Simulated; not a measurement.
# Te2Mo: how settings move the results, part 3 of 3

This session on Te2Mo sets out to relax the cell with several choices of functional, then relax the cell with several choices of dispersion correction.

DFT r2SCAN, scalar-relativistic, plane waves, PAW for the base; runs at other levels say so in their headings and inputs. Steps at another level of theory say so in their titles or inputs.

**6. Relaxation, dispersion correction: r2SCAN, none**

File input.yaml:

```yaml
crystal:
  lattice:
    - [6.3616090156, 0.0, 0.0]
    - [0.0, 3.48040306, 0.0]
    - [-0.0857412231, 0.0, 36.1758904685]
  atoms:
    - { symbol: Te, position: [0.07915213, 0.75, 0.44347268] }
    - { symbol: Te, position: [0.92084787, 0.25, 0.55652732] }
    - { symbol: Te, position: [0.5707489, 0.25, 0.45929642] }
    - { symbol: Te, position: [0.4292511, 0.75, 0.54070358] }
    - { symbol: Mo, position: [0.81865244, 0.75, 0.50253463] }
    - { symbol: Mo, position: [0.18134756, 0.25, 0.49746537] }
basis:
  ecutwfc: 500
kpoints:
  mp_grid: { grid: [6, 10, 1] }
hamiltonian:
  xc: r2scan
scf:
  occupations: { method: gaussian, width: 0.1 }
output:
  forces: true
  stress: true
  eigenvalues: true
  write_density: true
  write_potential: true
  elf: true
  volumetric_format: npy
relax:
  adjacent_minimum: "off"
  f_tol: 0.01
  max_steps: 60
  cell: { stress_tol: 0.05 }
```

On the command line:

```console
$ dft run input.yaml --threads 1 --pin off --max-ram 2560MiB --backend cpu --events-out ev --progress --plain --runs-dir out
```

Log:

```text
Warning: RAYON_NUM_THREADS=1 ignored (pool sized by the plan → 1); use --threads N
Engine: dft, x86_64-unknown-linux-gnu
Pseudopotentials: kind: paw
Pseudopotential: Te, paw, valence charge 16, recommended cutoff 500 eV (meta_gga), Te.paw
Pseudopotential: Mo, paw, valence charge 14, recommended cutoff 500 eV (meta_gga), Mo.paw
Functional definition: r2SCAN
  parameter k0 = 0.174
  parameter k1 = 0.065
  parameter a1 = 4.9479
  exchange = r2scan_x(k0 = k0, k1 = k1, a1 = a1)
  correlation = r2scan_c
Crystal: 6 atoms, lattice volume = 800.969 Å³
Basis set: ecut = 500 eV, 20359 PW (Γ), exchange–correlation on 192×108×1080 points (64 copies of the dense FFT grid, shifted against one another)
Bands: 56, of which v1, the nominal top of the filled ones, is band 46 counted from 1 (45 counted from 0)
Symmetry: 4 space group operations
Space group: P21/m (ITA 11), of the structure as read, at distance tolerance 9.3e-5 Å
k-points: 24 of 60
Non-local potential: Te, projectors of the file, l = 0: 2, l = 1: 2, l = 2: 2, l = 3: 2
Non-local potential: Mo, projectors of the file, l = 0: 3, l = 1: 2, l = 2: 2, l = 3: 1
PAW form: soft (Blöchl's): semilocal exchange-correlation on the pseudo side does not see the compensation charge
PAW frozen core: Te, regenerated for the run's functional (the file was generated under x = pbe(κ = 0.804, μ = 0.2195149727645171), c = pbe(β = 0.06672455060314922))
PAW frozen core: Mo, regenerated for the run's functional (the file was generated under x = pbe(κ = 0.804, μ = 0.2195149727645171), c = pbe(β = 0.06672455060314922))
PAW one-centre angular grid: Te, 590 points (default); XC on 160 Gauss nodes
PAW one-centre angular grid: Mo, 590 points (default); XC on 160 Gauss nodes
Initial density: superposition of atomic densities (neutral atoms: chi_scale 0, normalization atom), corrected by the library's trained network
Initial wavefunctions: pseudopotential atomic-orbital guess
Functional: x = r2scan, c = r2scan; τ floored in thin density (d = 2e-4 eV/Å³)
SCF iter   1: F=—  HF=-37916.115253 eV  |F-HF|=—  |Δ(HF+E_count)|=         —  Δρ=5.23e-3  dr2=6.30e-1  dr2_τ=6.38e-2  ethr=1.77e-3  ⟨swp⟩=11.2  Hψ=6262  notcnv=0
preconditioner: auto → LDOS  [metal: Δε(μ)=0.065 eV  Ē_g=7.607 eV  σ=0.100 eV  W_gap=0.35  n_scr=72 (ndim 8)  ℏωp=7.9 eV  f_vac=0.785  D(μ)=1.17/eV (n_scr^D=4)  β→1.0]
SCF iter   2: F=—  HF=-37916.522528 eV  |F-HF|=—  |Δ(HF+E_count)|=   4.07e-1  Δρ=1.07e-2  dr2=3.65e0  dr2_τ=1.75e-1  ethr=6.85e-4  ⟨swp⟩=4.7  Hψ=3373  notcnv=0  defer=48  recentre
SCF iter   3: F=—  HF=-37916.125315 eV  |F-HF|=—  |Δ(HF+E_count)|=   3.97e-1  Δρ=2.07e-3  dr2=8.25e-2  dr2_τ=4.85e-4  ethr=6.85e-4  ⟨swp⟩=4.2  Hψ=2938  notcnv=0  defer=48
SCF iter   4: F=—  HF=-37916.125297 eV  |F-HF|=—  |Δ(HF+E_count)|=   1.86e-5  Δρ=2.49e-4  dr2=3.78e-4  dr2_τ=3.53e-5  ethr=8.97e-5  ⟨swp⟩=2.0  Hψ=1765  notcnv=0  defer=48
SCF iter   5: F=—  HF=-37916.125536 eV  |F-HF|=—  |Δ(HF+E_count)|=   2.39e-4  Δρ=6.62e-5  dr2=4.73e-5  dr2_τ=2.75e-6  ethr=4.11e-7  ⟨swp⟩=3.0  Hψ=2692  notcnv=0  defer=48
SCF iter   6: F=—  HF=-37916.125422 eV  |F-HF|=—  |Δ(HF+E_count)|=   1.14e-4  Δρ=2.54e-5  dr2=5.88e-6  dr2_τ=2.49e-7  ethr=5.14e-8  ⟨swp⟩=2.1  Hψ=2360  notcnv=0  defer=48
SCF iter   7: F=—  HF=-37916.125426 eV  |F-HF|=—  |Δ(HF+E_count)|=   4.37e-6  Δρ=8.70e-6  dr2=6.92e-7  dr2_τ=4.80e-8  ethr=6.39e-9  ⟨swp⟩=3.9  Hψ=2847  notcnv=0  defer=48
SCF iter   8: F=-37916.125427 eV  HF=-37916.125427 eV  |F-HF|=1.09e-7  |Δ(HF+E_count)|=   5.84e-7  Δρ=2.79e-6  dr2=3.71e-8  dr2_τ=3.60e-9  ethr=1.09e-10  ⟨swp⟩=24.7  Hψ=11439  notcnv=0
SCF 1 converged in 8 iterations: F = -37916.125427 eV  dr2 = 3.71e-8
relax step   1: F+E_penalty+E_count = -37916.12542707 eV  Δ(F+E_penalty+E_count) = +0.000e0 eV  max|allowed force component| = 6.126e-2 eV/Å  Δτ_max = 0.0000 Å  P = -0.010 GPa  Ω = 800.969 Å³  (8 SCF iters, dr2 threshold 1.00e-7 eV, accepted)
Crystal: 6 atoms, lattice volume = 799.063 Å³
Basis set: ecut = 500 eV, 20285 PW (Γ), exchange–correlation on 192×108×1080 points (64 copies of the dense FFT grid, shifted against one another)
Initial density: handed on by an earlier stage of this run
Initial wavefunctions: those handed on with the density
iter 1 solved again at ethr=3.04e-6 eV; its pass at ethr=3.10e-3 eV (dr2=2.80e-3 eV) is discarded
SCF iter   1: F=—  HF=-37916.069710 eV  |F-HF|=—  |Δ(HF+E_count)|=         —  Δρ=7.77e-4  dr2=2.89e-3  dr2_τ=9.76e-2  ethr=3.04e-6  ⟨swp⟩=4.0  Hψ=6832  notcnv=0
preconditioner: auto → LDOS  [metal: Δε(μ)=0.077 eV  Ē_g=7.585 eV  σ=0.100 eV  W_gap=0.39  n_scr=72 (ndim 8)  ℏωp=7.9 eV  f_vac=0.782  D(μ)=1.00/eV (n_scr^D=4)  β→1.0]
SCF iter   2: F=—  HF=-37916.124009 eV  |F-HF|=—  |Δ(HF+E_count)|=   5.43e-2  Δρ=5.08e-4  dr2=1.74e-3  dr2_τ=1.95e-4  ethr=3.04e-6  ⟨swp⟩=3.0  Hψ=2997  notcnv=0
SCF iter   3: F=—  HF=-37916.123654 eV  |F-HF|=—  |Δ(HF+E_count)|=   3.55e-4  Δρ=1.73e-4  dr2=2.69e-4  dr2_τ=2.95e-5  ethr=1.89e-6  ⟨swp⟩=2.0  Hψ=2315  notcnv=0
SCF iter   4: F=—  HF=-37916.123689 eV  |F-HF|=—  |Δ(HF+E_count)|=   3.45e-5  Δρ=9.89e-5  dr2=2.55e-4  dr2_τ=1.49e-5  ethr=2.93e-7  ⟨swp⟩=2.3  Hψ=2448  notcnv=0
SCF iter   5: F=—  HF=-37916.123666 eV  |F-HF|=—  |Δ(HF+E_count)|=   2.27e-5  Δρ=4.70e-5  dr2=3.83e-5  dr2_τ=1.29e-6  ethr=2.77e-7  ⟨swp⟩=2.0  Hψ=1630  notcnv=0
SCF iter   6: F=—  HF=-37916.123531 eV  |F-HF|=—  |Δ(HF+E_count)|=   1.35e-4  Δρ=2.02e-5  dr2=4.03e-6  dr2_τ=1.21e-7  ethr=4.16e-8  ⟨swp⟩=2.4  Hψ=2159  notcnv=0
SCF iter   7: F=—  HF=-37916.123530 eV  |F-HF|=—  |Δ(HF+E_count)|=   1.06e-6  Δρ=7.43e-6  dr2=5.01e-7  dr2_τ=1.54e-8  ethr=4.38e-9  ⟨swp⟩=2.0  Hψ=2376  notcnv=0
SCF iter   8: F=-37916.123529 eV  HF=-37916.123530 eV  |F-HF|=1.24e-8  |Δ(HF+E_count)|=   6.77e-8  Δρ=1.63e-6  dr2=2.81e-8  dr2_τ=2.20e-9  ethr=2.55e-10  ⟨swp⟩=17.0  Hψ=10742  notcnv=0
SCF 2 converged in 8 iterations: F = -37916.123529 eV  dr2 = 2.81e-8
relax step   2: F+E_penalty+E_count = -37916.12352950 eV  Δ(F+E_penalty+E_count) = +1.898e-3 eV  max|allowed force component| = 1.388e-1 eV/Å  Δτ_max = 0.0223 Å  P = +0.011 GPa  Ω = 799.063 Å³  energy of the carried Pulay correction = +7.240e-5 eV  (8 SCF iters, dr2 threshold 2.35e-7 eV, rejected (line search))
Crystal: 6 atoms, lattice volume = 799.896 Å³
Basis set: ecut = 500 eV, 20309 PW (Γ), exchange–correlation on 192×108×1080 points (64 copies of the dense FFT grid, shifted against one another)
iter 1 solved again at ethr=1.47e-6 eV; its pass at ethr=3.10e-3 eV (dr2=1.35e-3 eV) is discarded
SCF iter   1: F=—  HF=-37916.101230 eV  |F-HF|=—  |Δ(HF+E_count)|=         —  Δρ=5.15e-4  dr2=1.41e-3  dr2_τ=4.47e-2  ethr=1.47e-6  ⟨swp⟩=3.2  Hψ=5467  notcnv=0
preconditioner: auto → LDOS  [metal: Δε(μ)=0.043 eV  Ē_g=7.573 eV  σ=0.100 eV  W_gap=0.23  n_scr=72 (ndim 8)  ℏωp=7.9 eV  f_vac=0.783  D(μ)=1.15/eV (n_scr^D=4)  β→1.0]
SCF iter   2: F=—  HF=-37916.126760 eV  |F-HF|=—  |Δ(HF+E_count)|=   2.55e-2  Δρ=3.26e-4  dr2=1.00e-3  dr2_τ=7.98e-5  ethr=1.47e-6  ⟨swp⟩=3.0  Hψ=2783  notcnv=0
SCF iter   3: F=—  HF=-37916.126645 eV  |F-HF|=—  |Δ(HF+E_count)|=   1.15e-4  Δρ=1.56e-4  dr2=6.53e-4  dr2_τ=1.95e-5  ethr=1.09e-6  ⟨swp⟩=2.0  Hψ=2402  notcnv=0
SCF iter   4: F=—  HF=-37916.126584 eV  |F-HF|=—  |Δ(HF+E_count)|=   6.09e-5  Δρ=6.21e-5  dr2=6.29e-5  dr2_τ=9.83e-6  ethr=7.10e-7  ⟨swp⟩=2.0  Hψ=1635  notcnv=0
SCF iter   5: F=—  HF=-37916.126579 eV  |F-HF|=—  |Δ(HF+E_count)|=   4.97e-6  Δρ=2.20e-5  dr2=5.70e-6  dr2_τ=7.93e-7  ethr=6.83e-8  ⟨swp⟩=3.0  Hψ=2651  notcnv=0
SCF iter   6: F=—  HF=-37916.126455 eV  |F-HF|=—  |Δ(HF+E_count)|=   1.24e-4  Δρ=8.48e-6  dr2=4.62e-7  dr2_τ=1.27e-8  ethr=6.19e-9  ⟨swp⟩=3.0  Hψ=2684  notcnv=0
SCF iter   7: F=—  HF=-37916.126455 eV  |F-HF|=—  |Δ(HF+E_count)|=   6.16e-8  Δρ=3.48e-6  dr2=6.16e-8  dr2_τ=3.74e-9  ethr=5.02e-10  ⟨swp⟩=2.0  Hψ=2378  notcnv=0
SCF iter   8: F=—  HF=-37916.126455 eV  |F-HF|=—  |Δ(HF+E_count)|=   1.22e-8  Δρ=8.64e-7  dr2=6.39e-9  dr2_τ=5.19e-10  ethr=6.69e-11  ⟨swp⟩=2.2  Hψ=2058  notcnv=0
SCF iter   9: F=—  HF=-37916.126455 eV  |F-HF|=—  |Δ(HF+E_count)|=   1.96e-9  Δρ=2.53e-7  dr2=3.38e-10  dr2_τ=3.43e-11  ethr=6.95e-12  ⟨swp⟩=2.7  Hψ=2378  notcnv=0
SCF iter  10: F=-37916.126455 eV  HF=-37916.126455 eV  |F-HF|=3.78e-10  |Δ(HF+E_count)|=  6.91e-10  Δρ=6.34e-8  dr2=2.62e-11  dr2_τ=1.87e-12  ethr=1.00e-12  ⟨swp⟩=12.6  Hψ=8101  notcnv=0
SCF 3 converged in 10 iterations: F = -37916.126455 eV  dr2 = 2.62e-11
relax step   3: F+E_penalty+E_count = -37916.12645486 eV  Δ(F+E_penalty+E_count) = -1.028e-3 eV  max|allowed force component| = 5.087e-3 eV/Å  Δτ_max = 0.0073 Å  P = -0.001 GPa  Ω = 799.896 Å³  energy of the carried Pulay correction = +4.074e-5 eV  (10 SCF iters, accepted)
Initial wavefunctions: pseudopotential atomic-orbital guess (no wavefunctions were taken with the density)
iter 1 solved again at ethr=6.28e-7 eV; its pass at ethr=3.10e-3 eV (dr2=5.78e-4 eV) is discarded
SCF iter   1: F=—  HF=-37916.126486 eV  |F-HF|=—  |Δ(HF+E_count)|=         —  Δρ=3.46e-6  dr2=1.89e-8  dr2_τ=1.96e-8  ethr=6.28e-7  ⟨swp⟩=4.0  Hψ=9726  notcnv=0
eigensolver tolerance schedule: the retry pair's looser diagonalisation over-reported the residual by 30533.51 of it (diagonalisation noise at an unbounded share of the residual, at the tolerance the schedule requests for it); recorded, not acted on — ethr = c·dr2/N_el stays at c = 1.0e-1
preconditioner: auto → LDOS  [metal: Δε(μ)=0.039 eV  Ē_g=7.577 eV  σ=0.100 eV  W_gap=0.21  n_scr=72 (ndim 8)  ℏωp=7.9 eV  f_vac=0.783  D(μ)=1.16/eV (n_scr^D=4)  β→1.0]
SCF iter   2: F=—  HF=-37916.126415 eV  |F-HF|=—  |Δ(HF+E_count)|=   7.15e-5  Δρ=2.25e-6  dr2=7.38e-8  dr2_τ=7.31e-9  ethr=2.06e-11  ⟨swp⟩=5.0  Hψ=4366  notcnv=0
SCF iter   3: F=—  HF=-37916.126415 eV  |F-HF|=—  |Δ(HF+E_count)|=   2.64e-9  Δρ=1.27e-6  dr2=1.09e-8  dr2_τ=2.64e-9  ethr=2.06e-11  ⟨swp⟩=2.0  Hψ=2403  notcnv=0
SCF iter   4: F=—  HF=-37916.126415 eV  |F-HF|=—  |Δ(HF+E_count)|=   2.77e-7  Δρ=7.83e-7  dr2=3.49e-9  dr2_τ=1.10e-9  ethr=1.18e-11  ⟨swp⟩=2.6  Hψ=1689  notcnv=0
SCF iter   5: F=—  HF=-37916.126415 eV  |F-HF|=—  |Δ(HF+E_count)|=   2.65e-7  Δρ=3.15e-7  dr2=8.07e-10  dr2_τ=1.08e-10  ethr=3.79e-12  ⟨swp⟩=2.6  Hψ=1815  notcnv=0
iter 6 met the thresholds in force, and the SCF goes on: an eigenvalue changes by 2.15 meV, over its tolerance of 1.01 meV (output.eigenvalues, Limitations)
SCF iter   6: F=-37916.126415 eV  HF=-37916.126415 eV  |F-HF|=2.47e-9  |Δ(HF+E_count)|=   1.56e-8  Δρ=5.99e-8  dr2=5.83e-11  dr2_τ=7.20e-12  ethr=1.00e-12  ⟨swp⟩=12.2  Hψ=8518  notcnv=0
iter 7 met the thresholds in force, and the SCF goes on: an eigenvalue changes by 1.57 meV, over its tolerance of 1.00 meV (output.eigenvalues, Limitations)
SCF iter   7: F=-37916.126415 eV  HF=-37916.126415 eV  |F-HF|=9.46e-10  |Δ(HF+E_count)|=   1.64e-9  Δρ=2.58e-8  dr2=6.13e-12  dr2_τ=8.90e-13  ethr=1.00e-12  ⟨swp⟩=8.0  Hψ=6584  notcnv=0
Mixer restart at iter 7: flushing history
SCF iter   8: F=-37916.126415 eV  HF=-37916.126415 eV  |F-HF|=8.00e-11  |Δ(HF+E_count)|=  7.57e-10  Δρ=4.67e-8  dr2=7.91e-11  dr2_τ=1.71e-12  ethr=1.00e-12  ⟨swp⟩=1.0  Hψ=1344  notcnv=0  κ⁻¹=1.0e0(r=1)
```

It took 22 min on 1 thread of Intel Xeon at 2.50GHz (Skylake/Cascade Lake), shared host.

It was stopped at the time limit.

**7. Results**

What follows sums up all 3 parts.

| quantity | value |
| --- | --- |
| relaxed volume by functional (Å³/atom) | LDA: 126.68; PBEsol: 128.49 |
| dispersion correction of a full relaxation: r2SCAN, none | stopped at the time limit |

What this shows: The relaxed volumes span 1.4 %, from LDA (smallest) to PBEsol (largest). The runs treat Te without spin-orbit coupling. The cell holds empty space of several Å, a single layer or slab in vacuum, so volume, pressure and the long edge depend on that space.
